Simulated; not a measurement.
# Te₂Mo: a line through an energy map

Aim: follow the energy of Te₂Mo (P-6m2, No. 187; 6 atoms in the cell) along one coordinate, opening across the cut, with the other held at slide along a1 + 0 a2 (3.495 Å) = 0.500.

Method: DFT PBE+D3(BJ), scalar-relativistic, plane waves, PAW.

2 further runs of the same task are left out: 2 set aside as unsound or not needed.

## 1. Starting point

The structure is hexagonal, space group P-6m2 (No. 187). The conventional cell has a = 3.495 Å, b = 3.495 Å, c = 7.625 Å, α = 90.00°, β = 90.00°, γ = 120.00°. Te (site symmetry 3m) has 3 Mo at 2.72 Å as nearest neighbours. Mo (site symmetry -6m2) has 6 Te at 2.72 Å as nearest neighbours.

As a file:

```
Te Mo
1.0
     3.49516    0.00000    0.00000
    -1.74758    3.02690    0.00000
     0.00000    0.00000    7.62456
Te Mo
2 1
Direct
  0.33333 0.66667 0.76141
  0.33333 0.66667 0.23859
  0.00000 0.00000 0.00000
```

It goes back to an entry of the Materials Project, which need not be the stable form.

This cell was relaxed beforehand with the same method: volume 26.89 Å³/atom, gap on the mesh 0.97 eV.

## 2. Plan of the line

Rigid slide and opening across a plane, one cut a cell; the plane is (0 0 1) of the conventional cell, and the faces at the cut hold Mo and Te.

The axes are (1) slide along a1 + 0 a2 (3.495 Å): 6 values from 0.000 to 0.833, periodic; (2) opening across the cut: 5 values from −0.25 to 2.20 Å.

Nothing else is relaxed (rigid halves). Energies count from the perfect crystal. Points are written as (first, second).

## 3. Point (0.500, −0.25 Å)

The input, input.yaml:

```yaml
crystal:
  lattice:
    - [-3.4951585384, 0.0, 0.0]
    - [-1.7475792692, -3.0268960845, 0.0]
    - [-1.7475792692, 0.0, 14.9991234651]
  atoms:
    - { symbol: Te, position: [0.170129035, 0.3333333333, 0.3264085967] }
    - { symbol: Te, position: [-0.0840378752, 0.3333333333, 0.834742417] }
    - { symbol: Te, position: [0.3030149463, 0.3333333333, 0.0606367741] }
    - { symbol: Te, position: [0.0488480361, 0.3333333333, 0.5689705944] }
    - { symbol: Mo, position: [-0.2238447978, 0.0, 0.4476895956] }
    - { symbol: Mo, position: [-0.4780117079, 0.0, 0.9560234159] }
basis:
  ecutwfc: 420
kpoints:
  mp_grid: { grid: [9, 9, 2] }
hamiltonian:
  xc: pbe
  dispersion: d3bj
scf:
  occupations: { method: gaussian, width: 0.05 }
output:
  forces: true
  stress: true
  eigenvalues: true
```

Launch:

```bash
$ dft run input.yaml --threads 2 --pin off --max-ram 4096MiB --backend cpu --events-out ev --progress --plain --runs-dir out
```

Output, shortened:

```text
Warning: crystal.symmetry: narrowed to the stabiliser of the k-point mesh — unitary ops 2 → 1; excluded 1 operation that carries a point of the 9×9×2 mesh (shift [0, 0, 0]) off the mesh (the run samples exactly the mesh kpoints.mp_grid names, as under crystal.symmetry.detect: false, and [...]
Warning: RAYON_NUM_THREADS=2 ignored (pool sized by the plan → 2); use --threads N
[...]
Pseudopotentials: kind: paw
Pseudopotential: Te, paw, valence charge 16, recommended cutoff 420 eV (normal), Te.paw
Pseudopotential: Mo, paw, valence charge 14, recommended cutoff 420 eV (normal), Mo.paw
Functional definition: PBE
[...]
Crystal: 6 atoms, lattice volume = 158.683 Å³
Basis set: ecut = 420 eV, 3117 PW (Γ), exchange–correlation on 48×48×216 points (8 copies of the dense FFT grid, shifted against one another)
Bands: 56, of which v1, the nominal top of the filled ones, is band 46 counted from 1 (45 counted from 0)
Symmetry: 1 space group operations
k-points: 82 of 162 (time reversal used)
[...]
SCF iter   1: F=—  HF=-37826.506587 eV  |F-HF|=—  |Δ(HF+E_count)|=         —  Δρ=1.16e-2  dr2=5.97e-1  ethr=1.77e-3  ⟨swp⟩=8.0  Hψ=20303  notcnv=0  defer=8
[...]
SCF iter  10: F=-37826.463540 eV  HF=-37826.463540 eV  |F-HF|=1.44e-8  |Δ(HF+E_count)|=   1.17e-7  Δρ=4.05e-6  dr2=2.31e-8  ethr=1.09e-10  ⟨swp⟩=12.3  Hψ=19752  notcnv=0
[...]
SCF converged after 10 iterations
Free energy (F): -37826.463540 eV
[...]
E sigma→0 (E₀):  -37826.461913 eV
Entropy (-TS):   -0.003256 eV (-0.543 meV/atom)
Fermi energy:    12.186569 eV
[...]
--- Forces (eV/Å), atoms counted from 1 ---
  atom   1  Te    -0.00015085     0.01664366    -0.01949185
  atom   2  Te    -0.00000254     0.74776429    -0.75940559
  atom   3  Te     0.00018496   -20.80402008    32.07557707
  atom   4  Te     0.00009819    -0.00209229     0.02717306
  atom   5  Mo     0.00008329     0.00985958     0.03776128
  atom   6  Mo    -0.00021364    20.03185030   -31.36164237
[...]
--- Stress (GPa, compression-positive) ---
       -0.494369      -0.000069      -0.000075
       -0.000069      21.673920     -34.135412
       -0.000075     -34.135413      51.855861
  P = ⅓ Tr σ = 24.3451 GPa (243.451 kbar)
--- Band table (eV; the first three rows and the last of 82) ---
[...]
```

It took 41 s on 2 threads of Intel Xeon Platinum 8259CL at 2.50GHz (Skylake/Cascade Lake), shared host; peak memory 0.8 GiB.

That is 931 meV/Å² from the zero.

## 4. Point (0.500, 0.00 Å)

The input, input.yaml:

```yaml
crystal:
  lattice:
    - [-3.4951585384, 0.0, 0.0]
    - [-1.7475792692, -3.0268960845, 0.0]
    - [-1.7475792692, 0.0, 15.2491234651]
  atoms:
    - { symbol: Te, position: [0.1728046691, 0.3333333333, 0.3210573285] }
    - { symbol: Te, position: [-0.0771953309, 0.3333333333, 0.8210573285] }
    - { symbol: Te, position: [0.3035119976, 0.3333333333, 0.0596426715] }
    - { symbol: Te, position: [0.0535119976, 0.3333333333, 0.5596426715] }
    - { symbol: Mo, position: [-0.220175, 0.0, 0.44035] }
    - { symbol: Mo, position: [-0.470175, 0.0, 0.94035] }
basis:
  ecutwfc: 420
kpoints:
  mp_grid: { grid: [9, 9, 2] }
hamiltonian:
  xc: pbe
  dispersion: d3bj
scf:
  occupations: { method: gaussian, width: 0.05 }
output:
  forces: true
  stress: true
  eigenvalues: true
  write_density: true
  write_potential: true
  elf: true
  volumetric_format: npy
```

Launch:

```bash
$ dft run input.yaml --threads 2 --pin off --max-ram 4096MiB --backend cpu --events-out ev --progress --plain --runs-dir out
```

Output:

```text
Warning: crystal.symmetry: narrowed to the stabiliser of the k-point mesh — unitary ops 2 → 1; excluded 1 operation that carries a point of the 9×9×2 mesh (shift [0, 0, 0]) off the mesh (the run samples exactly the mesh kpoints.mp_grid names, as under crystal.symmetry.detect: false, and its converged state has the mesh's symmetry, not the crystal's; ε∞, the Born charges and the force constants of a linear response (`dielectric:` by the response, `phonons.method: dfpt`) are averaged over those of the crystal's operations that the state keeps within a tolerance, where `mesh_tensors`, `unaveraged_element` or `gamma_mean_max_change_ev_ang2` stands beside them; a row that `dielectric.field_direction` solves alone is averaged likewise, with nothing beside; a Γ-centred mesh of equal divisions is mapped onto itself by every operation and keeps the whole group, as does a half-shifted one under kpoints.further_shifts: images)
Warning: RAYON_NUM_THREADS=2 ignored (pool sized by the plan → 2); use --threads N
Engine: dft, x86_64-unknown-linux-gnu
[... 4 set-up lines as earlier in the session ...]
  parameter kappa = 0.804
  parameter beta = 0.06672455060314922
  exchange = pbe_x(kappa = kappa, mu = beta*pi^2/3)
  correlation = pbe_c(beta = beta)
Crystal: 6 atoms, lattice volume = 161.328 Å³
Basis set: ecut = 420 eV, 3141 PW (Γ), exchange–correlation on 48×48×216 points (8 copies of the dense FFT grid, shifted against one another)
Bands: 56, of which v1, the nominal top of the filled ones, is band 46 counted from 1 (45 counted from 0)
[... 1 set-up line as earlier in the session ...]
k-points: 82 of 162 (time reversal used)
Non-local potential: Te, projectors of the file, l = 0: 2, l = 1: 2, l = 2: 2, l = 3: 2
Non-local potential: Mo, projectors of the file, l = 0: 3, l = 1: 2, l = 2: 2, l = 3: 1
PAW form: soft (Blöchl's): semilocal exchange-correlation on the pseudo side does not see the compensation charge
PAW one-centre angular grid: Te, 590 points (default); XC on 64 Gauss nodes
PAW one-centre angular grid: Mo, 590 points (default); XC on 64 Gauss nodes
Initial density: superposition of atomic densities (neutral atoms: chi_scale 0, normalization atom), corrected by the library's trained network
Initial wavefunctions: pseudopotential atomic-orbital guess
Functional: x = pbe(κ = 0.804, μ = 0.2195149727645171), c = pbe(β = 0.06672455060314922)
SCF iter   1: F=—  HF=-37831.969096 eV  |F-HF|=—  |Δ(HF+E_count)|=         —  Δρ=9.15e-3  dr2=3.24e-1  ethr=1.77e-3  ⟨swp⟩=7.9  Hψ=18444  notcnv=0  defer=8
preconditioner: auto → LDOS  [metal: Δε(μ)=0.046 eV  Ē_g=7.392 eV  σ=0.050 eV  W_gap=0.42  n_scr=50 (ndim 8)  ℏωp=17.5 eV  f_vac=0.101  D(μ)=2.18/eV (n_scr^D=6)  β→1.0]
SCF iter   2: F=—  HF=-37832.011366 eV  |F-HF|=—  |Δ(HF+E_count)|=   4.23e-2  Δρ=6.88e-3  dr2=8.46e-1  ethr=3.53e-4  ⟨swp⟩=3.1  Hψ=7470  notcnv=0  defer=200  recentre
SCF iter   3: F=—  HF=-37831.963504 eV  |F-HF|=—  |Δ(HF+E_count)|=   4.79e-2  Δρ=4.54e-3  dr2=2.21e-1  ethr=3.53e-4  ⟨swp⟩=3.3  Hψ=6733  notcnv=0  defer=200
SCF iter   4: F=—  HF=-37831.942014 eV  |F-HF|=—  |Δ(HF+E_count)|=   2.15e-2  Δρ=1.33e-3  dr2=1.82e-2  ethr=2.40e-4  ⟨swp⟩=3.0  Hψ=5963  notcnv=0  defer=200
SCF iter   5: F=—  HF=-37831.941016 eV  |F-HF|=—  |Δ(HF+E_count)|=   9.99e-4  Δρ=5.62e-4  dr2=1.85e-3  ethr=1.98e-5  ⟨swp⟩=1.5  Hψ=4958  notcnv=0  defer=200
SCF iter   6: F=—  HF=-37831.940997 eV  |F-HF|=—  |Δ(HF+E_count)|=   1.90e-5  Δρ=4.81e-4  dr2=1.20e-3  ethr=2.01e-6  ⟨swp⟩=2.0  Hψ=5389  notcnv=0  defer=200
SCF iter   7: F=—  HF=-37831.940889 eV  |F-HF|=—  |Δ(HF+E_count)|=   1.08e-4  Δρ=1.97e-4  dr2=9.85e-5  ethr=1.31e-6  ⟨swp⟩=2.0  Hψ=4889  notcnv=0  defer=200
SCF iter   8: F=—  HF=-37831.940910 eV  |F-HF|=—  |Δ(HF+E_count)|=   2.12e-5  Δρ=7.08e-5  dr2=1.08e-5  ethr=1.07e-7  ⟨swp⟩=1.6  Hψ=4796  notcnv=0  defer=200
SCF iter   9: F=—  HF=-37831.940914 eV  |F-HF|=—  |Δ(HF+E_count)|=   3.31e-6  Δρ=2.40e-5  dr2=1.00e-6  ethr=1.18e-8  ⟨swp⟩=2.0  Hψ=5837  notcnv=0  defer=200
SCF iter  10: F=—  HF=-37831.940914 eV  |F-HF|=—  |Δ(HF+E_count)|=   7.59e-7  Δρ=7.72e-6  dr2=1.14e-7  ethr=1.09e-9  ⟨swp⟩=2.0  Hψ=5876  notcnv=0  defer=200
SCF iter  11: F=-37831.940914 eV  HF=-37831.940914 eV  |F-HF|=8.22e-9  |Δ(HF+E_count)|=   7.53e-8  Δρ=2.65e-6  dr2=1.27e-8  ethr=1.09e-10  ⟨swp⟩=16.0  Hψ=31787  notcnv=0
SCF 1 converged in 11 iterations: F = -37831.940914 eV  dr2 = 1.27e-8
SCF converged after 11 iterations
Free energy (F): -37831.940914 eV
Harris-Foulkes:  -37831.940914 eV  (|F-HF|=8.22e-9)
Internal energy: -37831.938256 eV  (E = F + TS)
E sigma→0 (E₀):  -37831.939585 eV
Entropy (-TS):   -0.002659 eV (-0.443 meV/atom)
Fermi energy:    11.959949 eV
--- Per-component energies (eV) ---
  E_band       = -1256.575224
  E_kinetic    = 1620.055835
  E_local      = -9134.820795  (includes V_loc(G=0)·N_el)
  E_nonlocal   = -949.048981
  E_hartree    = 4949.449715
  E_xc         = -868.118648
  E_vxc        = -879.887592  (∫ρ·V_xc dr)
  E_paw        = -25055.295972  (= ΣΔE_a)
  E_vpaw       = -1811.773297  (= ΣTr[D̂ρ^β])
  E_aug_tail   = -0.000660  (compensation charges beyond the density's cutoff)
  E_ewald      = -8391.154530
  E_disp       = -3.004221  (pairwise vdW)
  E_smearing   = -0.002659  (= −TS)
  E_closure    = -0.000000  (closes the sum)
  Σ components = -37831.940914   (vs F -37831.940914, Δ=0.00e0)
--- Forces (eV/Å), atoms counted from 1 ---
  atom   1  Te    -0.00002254     0.01328003    -0.01878837
  atom   2  Te     0.00080846     0.57368043    -0.27049663
  atom   3  Te     0.00036053    -8.25096684    13.76056930
  atom   4  Te     0.00002795    -0.00132521     0.02079025
  atom   5  Mo    -0.00009462     0.00644074     0.02084610
  atom   6  Mo    -0.00107932     7.65888848   -13.51290719
  max |Σ_I F_I| component: 1.35e-5 eV/Å
--- Stress (GPa, compression-positive) ---
       -0.983955      -0.001246      -0.000981
       -0.001246       7.430973     -15.803576
       -0.000981     -15.803576      25.032202
  P = ⅓ Tr σ = 10.4931 GPa (104.931 kbar)
--- Band table (eV; the first three rows and the last of 82) ---
  k-point 0: bands = ["-49.4441", "-49.3468", "-26.5120", "-25.9700", "-25.9579", "-25.9058", "-25.8856", "-25.4049", "-25.4001", "-25.3510", "-25.3510", "-25.3428", "-25.3401", "-25.3390", "-25.3389", "-25.3227", "-25.2819", "-25.2819", "-25.2699", "-25.2697", "-25.2601", "-25.2500", "-23.6253", "-23.5917", "-23.4489", "-23.4482", "-23.2697", "-23.1724", "-1.7827", "-1.5365", "-0.8411", "-0.5940", "5.7844", "6.4427", "7.9737", "8.9522", "9.4228", "9.4982", "9.6139", "9.6140", "10.1732", "10.3897", "10.3900", "10.4334", "10.6562", "11.1692", "13.9963", "14.2466", "14.2533", "14.3924", "14.4195", "14.6014", "14.6938", "14.6966", "16.6471", "17.8080"]
  k-point 1: bands = ["-49.4441", "-49.3468", "-26.5120", "-25.9700", "-25.9579", "-25.9058", "-25.8856", "-25.4048", "-25.4001", "-25.3510", "-25.3510", "-25.3428", "-25.3401", "-25.3390", "-25.3389", "-25.3227", "-25.2819", "-25.2819", "-25.2699", "-25.2697", "-25.2601", "-25.2500", "-23.6253", "-23.5917", "-23.4488", "-23.4482", "-23.2696", "-23.1724", "-1.7722", "-1.5580", "-0.7919", "-0.6332", "6.0225", "6.1085", "8.1399", "8.9288", "9.4227", "9.6138", "9.6141", "9.7051", "9.9580", "10.1730", "10.3900", "10.3901", "10.8633", "11.1633", "14.0017", "14.2429", "14.2453", "14.4296", "14.4352", "14.5522", "14.6892", "14.7192", "17.0552", "17.4629"]
  k-point 2: bands = ["-49.4429", "-49.3456", "-26.5138", "-25.9690", "-25.9551", "-25.9067", "-25.8863", "-25.4022", "-25.4004", "-25.3502", "-25.3480", "-25.3440", "-25.3405", "-25.3405", "-25.3363", "-25.3214", "-25.2829", "-25.2828", "-25.2732", "-25.2700", "-25.2589", "-25.2486", "-23.6168", "-23.5879", "-23.4657", "-23.4521", "-23.2827", "-23.1759", "-1.6062", "-1.3598", "-0.7201", "-0.4721", "5.9864", "6.6444", "7.7564", "8.8441", "9.1524", "9.2403", "9.4944", "9.7594", "10.0232", "10.0534", "10.1658", "10.5455", "10.7060", "11.2567", "13.1726", "13.6081", "13.8207", "13.8960", "14.1533", "14.2903", "14.4686", "14.5537", "16.9505", "18.3994"]
  k-point 81: bands = ["-49.4337", "-49.3365", "-26.5173", "-25.9679", "-25.9429", "-25.9019", "-25.8927", "-25.4042", "-25.3787", "-25.3600", "-25.3520", "-25.3469", "-25.3379", "-25.3268", "-25.3185", "-25.3118", "-25.2951", "-25.2931", "-25.2813", "-25.2733", "-25.2513", "-25.2372", "-23.5913", "-23.5702", "-23.5517", "-23.4865", "-23.3203", "-23.2568", "0.2324", "0.6359", "0.7916", "0.9269", "5.3798", "5.7944", "6.3768", "6.5229", "7.4548", "7.8279", "8.2859", "8.6720", "8.8492", "9.3531", "9.7294", "10.1884", "10.9900", "11.7525", "12.3030", "12.6973", "12.7613", "13.1069", "13.1927", "14.0612", "14.3569", "14.6802", "15.1105", "16.4544"]
```

It took 52 s on 2 threads of Intel Xeon Platinum 8259CL at 2.50GHz (Skylake/Cascade Lake), shared host; peak memory 0.8 GiB.

The maps below are laid out on this run's own conventional cell (a, b, c = 6.054, 3.495, 15.547 Å).

Density in a lattice plane of the grid's cell (edges 6.05 and 15.55 Å, at 0.000 of the third edge), which holds Te and Mo.

Values in e/Å³, 12 rows by 6 columns:
```
 0.08  1.00  8.14  0.23  0.08  0.10
 0.02  0.09  0.08  0.02  0.02  0.02
 0.08  0.46  0.24  0.03  0.04  0.03
 0.59 15.02  0.52  0.08  0.17  0.16
 0.30  0.24  0.15  0.11  1.38  5.51
 0.59  0.55  0.13  0.12  0.53  0.59
 8.00  1.04  0.07  0.10  0.09  0.25
 0.11  0.04  0.01  0.02  0.01  0.04
 0.46  0.08  0.03  0.04  0.03  0.23
 5.28  0.14  0.11  0.17  0.21  5.20
 0.21  0.10  0.21  5.52  1.38  0.24
 0.11  0.25  1.00  1.23  0.20  0.10
```
Columns run along the first of these edges and rows up along the second, over one cell in 6 and 12 even steps from the bottom left corner. Atoms in the plane (fractional): Te at (0.17, 0.68), Te at (0.92, 0.18), Te at (0.30, 0.94), Te at (0.05, 0.44), Mo at (0.78, 0.56), Mo at (0.53, 0.06).

ELF in the same plane.

Ten even steps from '0' (0.01) to '9' (0.82):
```
1530273111
1863640110
0799500000
0011000000
5989700000
6205601212
6115302324
5565221585
2234432957
6464111345
0054023246
4571011047
9940000028
1000000001
8920000188
1620121560
3611321650
6412389366
3432659212
2366543211
```
Columns run along the first of these edges and rows up along the second, over one cell in 10 and 20 even steps from the bottom left corner. Atoms in the plane (fractional): Te at (0.17, 0.68), Te at (0.92, 0.18), Te at (0.30, 0.94), Te at (0.05, 0.44), Mo at (0.78, 0.56), Mo at (0.53, 0.06).

Both are smooth fields of the valence electrons: close to the nuclei they are not physical.

The highest ELF values outside the cores: 0.83 beside Te, off the lines to its neighbours, 1.3 Å from Te; 0.64 on the Te–Mo line, 1.2 Å from Te.

That is 413 meV/Å² from the zero.

## 5. Grid point (0.500, 0.40 Å)

The input, input.yaml:

```yaml
crystal:
  lattice:
    - [-3.4951585384, 0.0, 0.0]
    - [-1.7475792692, -3.0268960845, 0.0]
    - [-1.7475792692, 0.0, 15.6491234651]
  atoms:
    - { symbol: Te, position: [0.176907868, 0.3333333333, 0.3128509308] }
    - { symbol: Te, position: [-0.0667019978, 0.3333333333, 0.8000706622] }
    - { symbol: Te, position: [0.3042742469, 0.3333333333, 0.0581181728] }
    - { symbol: Te, position: [0.0606643812, 0.3333333333, 0.5453379043] }
    - { symbol: Mo, position: [-0.2145472088, 0.0, 0.4290944175] }
    - { symbol: Mo, position: [-0.4581570745, 0.0, 0.916314149] }
basis:
  ecutwfc: 420
kpoints:
  mp_grid: { grid: [9, 9, 2] }
hamiltonian:
  xc: pbe
  dispersion: d3bj
scf:
  occupations: { method: gaussian, width: 0.05 }
output:
  forces: true
  stress: true
  eigenvalues: true
  write_density: true
  write_potential: true
  elf: true
  volumetric_format: npy
```

Launch:

```bash
$ dft run input.yaml --threads 2 --pin off --max-ram 4096MiB --backend cpu --events-out ev --progress --plain --runs-dir out
```

Output, shortened:

```text
Warning: crystal.symmetry: narrowed to the stabiliser of the k-point mesh — unitary ops 2 → 1; excluded 1 operation that carries a point of the 9×9×2 mesh (shift [0, 0, 0]) off the mesh (the run samples exactly the mesh kpoints.mp_grid names, as under crystal.symmetry.detect: false, and [...]
Warning: RAYON_NUM_THREADS=2 ignored (pool sized by the plan → 2); use --threads N
[...]
[... 4 set-up lines as earlier in the session ...]
[...]
Crystal: 6 atoms, lattice volume = 165.560 Å³
Basis set: ecut = 420 eV, 3239 PW (Γ), exchange–correlation on 48×48×216 points (8 copies of the dense FFT grid, shifted against one another)
Bands: 56, of which v1, the nominal top of the filled ones, is band 46 counted from 1 (45 counted from 0)
[... 1 set-up line as earlier in the session ...]
k-points: 82 of 162 (time reversal used)
[...]
SCF iter   1: F=—  HF=-37834.757879 eV  |F-HF|=—  |Δ(HF+E_count)|=         —  Δρ=6.08e-3  dr2=4.48e-2  ethr=1.77e-3  ⟨swp⟩=7.8  Hψ=18273  notcnv=0  defer=15
[...]
SCF iter  10: F=-37834.760432 eV  HF=-37834.760432 eV  |F-HF|=7.28e-9  |Δ(HF+E_count)|=   4.44e-8  Δρ=2.50e-6  dr2=2.11e-8  ethr=1.09e-10  ⟨swp⟩=15.5  Hψ=31412  notcnv=0
WARN: dispersion: an atom stands within reach of a switch of its C6 between two reference coordination numbers of its element: through that C6 alone, e_disp changes by 0.025 eV or more while the distances to its neighbours run over a stretch of 0.05 Å that contains this geometry (sites [...]
SCF converged after 10 iterations
Free energy (F): -37834.760432 eV
[...]
E sigma→0 (E₀):  -37834.758709 eV
Entropy (-TS):   -0.003445 eV (-0.574 meV/atom)
Fermi energy:    11.290118 eV
[...]
--- Forces (eV/Å), atoms counted from 1 ---
  atom   1  Te    -0.00002173     0.01039480    -0.04280398
  atom   2  Te    -0.00000746     0.25265538     0.32869265
  atom   3  Te    -0.00007203    -1.43692843     1.89996848
  atom   4  Te     0.00003870    -0.00076978     0.01123610
  atom   5  Mo     0.00001195     0.00087396     0.01013887
  atom   6  Mo     0.00005073     1.17377396    -2.20722688
[...]
--- Stress (GPa, compression-positive) ---
       -0.831580      -0.000107      -0.000109
       -0.000107      -0.126530      -3.456930
       -0.000109      -3.456930       3.031869
  P = ⅓ Tr σ = 0.6913 GPa (6.913 kbar)
--- Band table (eV; the first three rows and the last of 82) ---
[...]
```

Run time: 57 s. Hardware: 2 threads of Intel Xeon Platinum 8259CL at 2.50GHz (Skylake/Cascade Lake), shared host; peak memory 0.81 GiB.

The maps below are laid out on this run's own conventional cell (a, b, c = 6.054, 3.495, 15.939 Å).

Density in a lattice plane of the grid's cell (edges 6.05 and 15.94 Å, at 0.000 of the third edge), which holds Te and Mo.

Ten even steps from ' ' (0.01 e/Å³) to '@' (16.15 e/Å³):
```
    ..@@::          
      ..            
                    
                    
                    
  --%%..            
  ..::              
              ..--..
              ::--  
  ..                
**%%                
                    
                    
                    
                    
++                @@
                    
          ----      
          ::..      
                    
```
Columns run along the first of these edges and rows up along the second, over one cell in 10 and 20 even steps from the bottom left corner. Atoms in the plane (fractional): Te at (0.18, 0.69), Te at (0.93, 0.20), Te at (0.30, 0.94), Te at (0.06, 0.45), Mo at (0.79, 0.57), Mo at (0.54, 0.08).

ELF in the same plane.

Ten even steps from ' ' (0.00) to '@' (0.74):
```
..**==  ::**::..::..
..%%##==##++  ..::..
  ++%%%%++          
  ..----..          
**@@%%@@%%          
##::  ++**  ..::::::
%%----**==..::--::--
--++++++----..%%@@%%
--======----::@@%%**
++==**++..::::::::%%
    **==  ::--::==**
##%%@@..  ..    ==@@
**++..          ..==
##++..          ::**
##@@--  ....  ::@@##
  **::  ::--::**++  
++**....--::::++##==
++==--::++@@@@====++
----==--==@@@@::..::
..--##**##**::......
```
Columns run along the first of these edges and rows up along the second, over one cell in 10 and 20 even steps from the bottom left corner. Atoms in the plane (fractional): Te at (0.18, 0.69), Te at (0.93, 0.20), Te at (0.30, 0.94), Te at (0.06, 0.45), Mo at (0.79, 0.57), Mo at (0.54, 0.08).

Both are smooth fields of the valence electrons: close to the nuclei they are not physical.

The highest ELF values outside the cores: 0.80 beside Te, off the lines to its neighbours, 1.4 Å from Te; 0.64 on the Te–Mo line, 1.2 Å from Te.

That is 147 meV/Å² from the zero.

(Continued in part 2 of 2.)
